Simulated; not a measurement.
# ZnS (F-43m): convergence test of the k-point mesh in Python

How fine a k-point mesh does ZnS (F-43m) need? Wanted for ZnS (F-43m): a convergence test of the k-point mesh.

The COD entry's cell or inner coordinates are ideal or old and differ from later refinements, so a difference from it is no clean test against experiment.

Computed with an electronic-structure code through its Python package. Level of theory: DFT PBE, plane waves, PAW.

### 1 The system

Symmetry: F-43m, No. 216, cubic system. Conventional cell: a = 5.404 Å, b = 5.404 Å, c = 5.404 Å, α = 90.00°, β = 90.00°, γ = 90.00°. Zn (site symmetry -43m) is surrounded by 4 S at 2.34 Å. S (site symmetry -43m) has 4 Zn at 2.34 Å as nearest neighbours.

The script holds or builds the structure itself.

### 2 The code

File zns.py:

```python
import dft as az
import pandas as pd

system = (
    az.Lattice.of((0.0, 2.702, 2.702), (2.702, 0.0, 2.702), (2.702, 2.702, 0.0))
    .atom("Zn", (0.25, 0.25, 0.25))
    .atom("S", (0.0, 0.0, 0.0))
)

setup = system.calculation().occupations("fixed").stress()

rows = []
for value in [1.0, 0.6, 0.4, 0.3]:
    rep = setup.kpoints(spacing=value).run(threads=1, pin="off").report
    rows.append((value, rep["free_energy_ev"] / len(rep["lattice"]["sites"]), rep["n_iterations"], sum(rep["stress_gpa"][i][i] for i in range(3)) / 3, rep["n_kpoints"]))

table = pd.DataFrame(rows, columns=["spacing (1/A)", "F/atom (eV)", "iterations", "P (GPa)", "k-points"])
print(table.round(5).to_string(index=False))

for row in rows[:-1]:
    shift = 1000 * (row[1] - rows[-1][1])
    print(f"{row[0]}: {shift:+.2f} meV/atom" + ("  (within 5 meV)" if abs(shift) < 5 else ""))
```

### 3 The input behind the calls

The package turns the script's settings into the engine's input (first run):

```yaml
crystal:
  lattice:
    - [0.0, 2.702, 2.702]
    - [2.702, 0.0, 2.702]
    - [2.702, 2.702, 0.0]
  atoms:
    - { symbol: Zn, position: [0.25, 0.25, 0.25] }
    - { symbol: S, position: [0.0, 0.0, 0.0] }
kpoints:
  mp_grid:
    kspacing: 1.0
scf:
  occupations:
    method: fixed
output:
  stress: true
```

### 4 Running it

On the command line:

```
python zns.py
```

Output:

```text
DeckWarning: basis.ecutwfc = 420 eV, auto-derived from the records' recommended cutoffs: set by Zn (normal level)
 spacing (1/A)  F/atom (eV)  iterations  P (GPa)  k-points
           1.0  -2111.25581           6  2.86312         4
           0.6  -2111.34173           7  1.90207         8
           0.4  -2111.36352           6  1.61807        16
           0.3  -2111.36465           6  1.60276        20
1.0: +108.85 meV/atom
0.6: +22.93 meV/atom
0.4: +1.13 meV/atom  (within 5 meV)
```

(Warnings from the package without file and line.)

It took 3.6 s on 1 thread of Arm Neoverse V1, shared host; peak memory 0.39 GiB.

### 5 Inputs of later runs

The engine's inputs for the other runs:

Run 2, against run 1:

```diff
@@ -11 +11 @@
-    kspacing: 1.0
+    kspacing: 0.6
```

Run 3, against run 1:

```diff
@@ -11 +11 @@
-    kspacing: 1.0
+    kspacing: 0.4
```

Run 4, against run 1:

```diff
@@ -11 +11 @@
-    kspacing: 1.0
+    kspacing: 0.3
```

### 6 What each run gave

From the records of these 4 runs:

| run | k spacing | energy from run 4 (meV/atom) | pressure (GPa) | gap on the mesh (eV) | SCF cycles | CPU time (s) |
| --- | --- | --- | --- | --- | --- | --- |
| 1 | 1 | 108.85 | 2.86 | 2.08 | 6 | 0.44 |
| 2 | 0.6 | 22.93 | 1.90 | 2.10 | 7 | 0.48 |
| 3 | 0.4 | 1.13 | 1.62 | 2.11 | 6 | 0.82 |
| 4 | 0.3 | 0.00 | 1.60 | 2.11 | 6 | 0.97 |

### 7 Outcome

```
                              quantity           value
                         runs compared               4
       last run but one, from the last  +1.13 meV/atom
within 5 meV/atom of the last run from             0.4
```

In words: From a spacing of 0.4 (6×6×6) on it stays within 5 meV an atom of the value at a spacing of 0.3 (7×7×7); the first row (a spacing of 1.0 (3×3×3)) is off by 108.8 meV and the last but one by 1.13 meV. That rests on few rows after larger swings, so the series isn't shown to be converged. The pressure moves from 2.86 to 1.60 GPa. What to keep in mind:
- Of the deposited cell: the entry's cell lengths or inner coordinates differ somewhat from later room-temperature determinations.
- Pressure is positive in compression.
- No functional is typed, so the default, PBE, holds.
- Shifts are counted from the finest mesh, which is itself no proven limit.
